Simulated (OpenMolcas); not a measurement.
# Pd⁴⁺ among point charges: CASSCF and CASPT2 levels and susceptibility, part 2 of 2

How does a field of 4 point charges split the states of Pd⁴⁺, and what χT follows?

OpenMolcas 26.06; ANO-RCC-VTZP, DKH2, active space 6 electrons in 5 orbitals (4d), orbitals: per spin and parity. Surroundings: 4 point charges of -0.75 e arranged as a square (D4h), 1.97 Å from the ion.

## 7. CASPT2: IPEA 0.25, imaginary shift 0.1 (closed shells correlated: 4s 4p)

a.inp reads:

```
>>> COPY JOB001 $Project.JobIph
&CASPT2
Multistate=5 1 2 3 4 5
NoMult
Frozen=8 6
IPEA=0.25
Imaginary=0.1
MaxIter=60
WThr=0.0 0.3 0.05
PrWF=0.5
NoMix
>>> COPY JOB002 $Project.JobIph
&CASPT2
Multistate=45 1 2 3 4 5 6 7 8 9 10 11 12 13 14 15 16 17 18 19 20 21 22
23 24 25 26 27 28 29 30 31 32 33 34 35 36 37 38 39 40 41 42 43 44 45
NoMult
Frozen=8 6
IPEA=0.25
Imaginary=0.1
MaxIter=60
WThr=0.0 0.3 0.05
PrWF=0.5
NoMix
>>> COPY JOB003 $Project.JobIph
&CASPT2
Multistate=50 1 2 3 4 5 6 7 8 9 10 11 12 13 14 15 16 17 18 19 20 21 22
23 24 25 26 27 28 29 30 31 32 33 34 35 36 37 38 39 40 41 42 43 44 45 46
47 48 49 50
NoMult
Frozen=8 6
IPEA=0.25
Imaginary=0.1
MaxIter=60
WThr=0.0 0.3 0.05
PrWF=0.5
NoMix
```

What it wrote:

```text
Orbital specifications:
      -----------------------

      Symmetry species                           1   2
                                                ag  au
      Frozen orbitals                            8   6
      Inactive orbitals                          1   3
      Active orbitals                            5   0
      Secondary orbitals                        22  23
      Deleted orbitals                           0   0
      Number of basis functions                 36  32
Type of calculation                        SS-CASPT2
      Fock operator                              state-specific
      IPEA shift                                 0.25
      Real shift                                 0.00
      Imaginary shift                            0.10
      The input orbitals will be transformed to quasi-canonical
Reference energy:       -5041.4266978944
      E2 (Non-variational):      -0.4062187715
      Shift correction:          -0.0001018119
      E2 (Variational):          -0.4063205833
      Total energy:           -5041.8330184778
      Residual norm:              0.0000000685
      Reference weight:           0.94368
      Contributions to the CASPT2 correlation energy
      Active & Virtual Only:         -0.1127417996
      One Inactive Excited:          -0.1997302400
      Two Inactive Excited:          -0.0937467319
Reference energy:       -5041.4234845620
      E2 (Non-variational):      -0.4069268251
      Shift correction:          -0.0001035027
      E2 (Variational):          -0.4070303278
      Total energy:           -5041.8305148898
      Residual norm:              0.0000000944
      Reference weight:           0.94340
      Contributions to the CASPT2 correlation energy
      Active & Virtual Only:         -0.1128953082
      One Inactive Excited:          -0.2001327798
      Two Inactive Excited:          -0.0938987371
::    CASPT2 Root  1     Total energy:  -5041.83301848
::    CASPT2 Root  2     Total energy:  -5041.83051489
::    CASPT2 Root  3     Total energy:  -5041.83051546
::    CASPT2 Root  4     Total energy:  -5041.81231152
::    CASPT2 Root  5     Total energy:  -5041.80157447
Orbital specifications:
      -----------------------

      Symmetry species                           1   2
                                                ag  au
      Frozen orbitals                            8   6
      Inactive orbitals                          1   3
      Active orbitals                            5   0
      Secondary orbitals                        22  23
      Deleted orbitals                           0   0
      Number of basis functions                 36  32
Type of calculation                        SS-CASPT2
      Fock operator                              state-specific
      IPEA shift                                 0.25
      Real shift                                 0.00
      Imaginary shift                            0.10
      The input orbitals will be transformed to quasi-canonical
Reference energy:       -5041.3308017594
      E2 (Non-variational):      -0.4127771192
      Shift correction:          -0.0001030923
      E2 (Variational):          -0.4128802115
      Total energy:           -5041.7436819710
      Residual norm:              0.0000000233
      Reference weight:           0.94276
      Contributions to the CASPT2 correlation energy
      Active & Virtual Only:         -0.1134252764
      One Inactive Excited:          -0.2079254245
      Two Inactive Excited:          -0.0914264182
Reference energy:       -5041.3308017594
      E2 (Non-variational):      -0.4127771174
      Shift correction:          -0.0001030923
      E2 (Variational):          -0.4128802097
      Total energy:           -5041.7436819692
      Residual norm:              0.0000000233
      Reference weight:           0.94276
      Contributions to the CASPT2 correlation energy
      Active & Virtual Only:         -0.1134252742
      One Inactive Excited:          -0.2079254247
      Two Inactive Excited:          -0.0914264185
::    CASPT2 Root  1     Total energy:  -5041.74368197
::    CASPT2 Root  2     Total energy:  -5041.74368197
::    CASPT2 Root  3     Total energy:  -5041.74158170
::    CASPT2 Root  4     Total energy:  -5041.74211424
::    CASPT2 Root  5     Total energy:  -5041.74131425
::    CASPT2 Root  6     Total energy:  -5041.74131425
::    CASPT2 Root  7     Total energy:  -5041.74008172
::    CASPT2 Root  8     Total energy:  -5041.73729750
::    CASPT2 Root  9     Total energy:  -5041.73450768
::    CASPT2 Root 10     Total energy:  -5041.73539388
::    CASPT2 Root 11     Total energy:  -5041.73539388
::    CASPT2 Root 12     Total energy:  -5041.73294262
::    CASPT2 Root 13     Total energy:  -5041.73311268
::    CASPT2 Root 14     Total energy:  -5041.73311268
::    CASPT2 Root 15     Total energy:  -5041.73052927
::    CASPT2 Root 16     Total energy:  -5041.72793756
::    CASPT2 Root 17     Total energy:  -5041.72793756
::    CASPT2 Root 18     Total energy:  -5041.72616175
::    CASPT2 Root 19     Total energy:  -5041.72342332
::    CASPT2 Root 20     Total energy:  -5041.72342332
::    CASPT2 Root 21     Total energy:  -5041.72032777
::    CASPT2 Root 22     Total energy:  -5041.72077620
::    CASPT2 Root 23     Total energy:  -5041.71456006
::    CASPT2 Root 24     Total energy:  -5041.71456006
::    CASPT2 Root 25     Total energy:  -5041.71361310
::    CASPT2 Root 26     Total energy:  -5041.70697354
::    CASPT2 Root 27     Total energy:  -5041.70697354
::    CASPT2 Root 28     Total energy:  -5041.70791321
::    CASPT2 Root 29     Total energy:  -5041.70525671
::    CASPT2 Root 30     Total energy:  -5041.70576128
Orbital specifications:
      -----------------------

      Symmetry species                           1   2
                                                ag  au
      Frozen orbitals                            8   6
      Inactive orbitals                          1   3
      Active orbitals                            5   0
      Secondary orbitals                        22  23
      Deleted orbitals                           0   0
      Number of basis functions                 36  32
Type of calculation                        SS-CASPT2
      Fock operator                              state-specific
      IPEA shift                                 0.25
      Real shift                                 0.00
      Imaginary shift                            0.10
      The input orbitals will be transformed to quasi-canonical
Reference energy:       -5041.2847978958
      E2 (Non-variational):      -0.4173549646
      Shift correction:          -0.0001067284
      E2 (Variational):          -0.4174616930
      Total energy:           -5041.7022595887
      Residual norm:              0.0000009540
      Reference weight:           0.94161
      Contributions to the CASPT2 correlation energy
      Active & Virtual Only:         -0.1130827938
      One Inactive Excited:          -0.2158929637
      Two Inactive Excited:          -0.0883792071
Reference energy:       -5041.2844314352
      E2 (Non-variational):      -0.4180939216
      Shift correction:          -0.0001070178
      E2 (Variational):          -0.4182009394
      Total energy:           -5041.7026323745
      Residual norm:              0.0000009856
      Reference weight:           0.94140
      Contributions to the CASPT2 correlation energy
      Active & Virtual Only:         -0.1127811430
      One Inactive Excited:          -0.2175727863
      Two Inactive Excited:          -0.0877399923
::    CASPT2 Root  1     Total energy:  -5041.70225959
::    CASPT2 Root  2     Total energy:  -5041.70263237
::    CASPT2 Root  3     Total energy:  -5041.69943953
::    CASPT2 Root  4     Total energy:  -5041.69943953
::    CASPT2 Root  5     Total energy:  -5041.69445016
::    CASPT2 Root  6     Total energy:  -5041.69285216
::    CASPT2 Root  7     Total energy:  -5041.69395187
::    CASPT2 Root  8     Total energy:  -5041.69395187
::    CASPT2 Root  9     Total energy:  -5041.69412207
::    CASPT2 Root 10     Total energy:  -5041.69166735
::    CASPT2 Root 11     Total energy:  -5041.69189941
::    CASPT2 Root 12     Total energy:  -5041.69189941
::    CASPT2 Root 13     Total energy:  -5041.69240283
::    CASPT2 Root 14     Total energy:  -5041.68087686
::    CASPT2 Root 15     Total energy:  -5041.68050673
::    CASPT2 Root 16     Total energy:  -5041.67843512
::    CASPT2 Root 17     Total energy:  -5041.67843512
::    CASPT2 Root 18     Total energy:  -5041.67601356
::    CASPT2 Root 19     Total energy:  -5041.67904021
::    CASPT2 Root 20     Total energy:  -5041.67712256
::    CASPT2 Root 21     Total energy:  -5041.67712256
::    CASPT2 Root 22     Total energy:  -5041.67625924
::    CASPT2 Root 23     Total energy:  -5041.67953498
::    CASPT2 Root 24     Total energy:  -5041.66973189
::    CASPT2 Root 25     Total energy:  -5041.66919975
::    CASPT2 Root 26     Total energy:  -5041.66216448
::    CASPT2 Root 27     Total energy:  -5041.66216447
::    CASPT2 Root 28     Total energy:  -5041.65555324
::    CASPT2 Root 29     Total energy:  -5041.65555324
::    CASPT2 Root 30     Total energy:  -5041.64495837
```

Time for this run: 14 s (1 thread of Arm Neoverse V1, shared host).

SS-CASPT2: lowest energy less the reference's lowest, -0.4063 hartree; reference weights 0.931 to 0.944.

States without spin-orbit coupling:

```tsv
state	degeneracy	E (cm-1)	free-ion L (%)
5A1	1	0	D (100)
5E	2	549	D (100)
5B2	1	4545	D (100)
5B1	1	6901	D (100)
3E	2	19607	H (82)
3B2	1	19951	H (67)
3A2	1	20068	H (73)
3E	2	20127	H (82)
3A1	1	20397	H (88)
3B1	1	21008	H (77)
3E	2	21426	H (80)
3A2	1	21621	H (80)
3E	2	21927	P (41)
3B2	1	21964	F (63)
3B1	1	22494	F (74)
3E	2	23063	F (35)
3A2	1	23452	P (67)
3E	2	24053	F (71)
3A1	1	24634	G (93)
3A2	1	24733	F (57)
3E	2	25999	G (57)
3B2	1	26206	G (62)
3A1	1	27457	G (86)
3E	2	27664	G (64)
```

With spin-orbit coupling:

```
E (cm-1)  Degeneracy  Label  2S+1               g
       0           1     A1     5                
      92           2      E     5  0.00 0.00 3.43
     380           1     B2     5                
     410           1     B1     5                
    1070           2      E     5  0.00 0.00 9.88
    2580           1     A2     5                
    2590           2      E     5  0.00 0.00 3.64
    2600           1     B2     5                
    2630           1     B1     5                
    3740           2      E     5  0.00 0.00 4.79
    3760           1     A1     5                
    4990           1     A2     5                
    5000           1     A1     5                
    6030           2      E     5  0.00 0.00 6.42
    6380           1     B2     5                
    8630           1     B1     5                
    8850           2      E     5  0.00 0.00 1.52
    9330           1     A1     5                
    9360           1     A2     5                
   19110           1     B1     3                
   19260           2      E     3  0.00 0.00 0.08
   19440           1     A1     3                
   20100           1     B2     3                
   20360           1     B2     3
```

Powder χT (cm³ K/mol): 0.17 at 2 K, 0.42 at 5 K, 0.84 at 10 K, 1.67 at 20 K, 3.53 at 50 K, 4.51 at 100 K, 4.83 at 150 K, 5.00 at 200 K, 5.10 at 250 K, 5.16 at 300 K.

## 8. The methods side by side

A. CASSCF
B. SS-CASPT2, IPEA 0.25, imaginary shift 0.1 (closed shells correlated: 4s 4p)

```tsv
method	ground state	first state of that spin (cm-1)	first gap with spin-orbit (cm-1)	χT at 300 K
A	5A1	5E 705.2	97.4	5.13
B	5A1	5E 549.4	92.2	5.16
```

## 9. What came out

This closing draws on all 2 parts.

| quantity | value |
| --- | --- |
| method | SS-CASPT2, IPEA 0.25, imaginary shift 0.1 (closed shells correlated: 4s 4p) |
| spin-free ground state | 5A1, 1-fold in its orbital part |
| first state of the same spin within the active space | 5E at 549 cm⁻¹ |
| lowest level | 1-fold A1 |
| next level | 92.2 cm⁻¹ |
| χT at 300 K | 5.16 cm³ K/mol |
| effective moment at 300 K | 6.42 μB |

Cost by method:

```tsv
method	time of its own steps	time with the reference
A. CASSCF	27 s	27 s
B. SS-CASPT2, IPEA 0.25, imaginary shift 0.1, +4s 4p	14 s	41 s
```

Times are of one thread on a shared host.

**Reading.** The spin-free ground state (5A1) comes to 100 % from free-ion D terms and keeps the highest spin of the shell. χT at 300 K is 5.16, against 3.01 cm³ K/mol for the spin alone, so orbital moment adds to it. An active space of the d shell alone favours high spin; real ions in strong fields can be low spin. The field of point charges can differ much from that of real complexes. With metal d orbitals alone active, the gaps between spin states are rough; where two lie within a few thousand cm-1, their order is open. This is an electrostatic model: the charges have no orbitals.
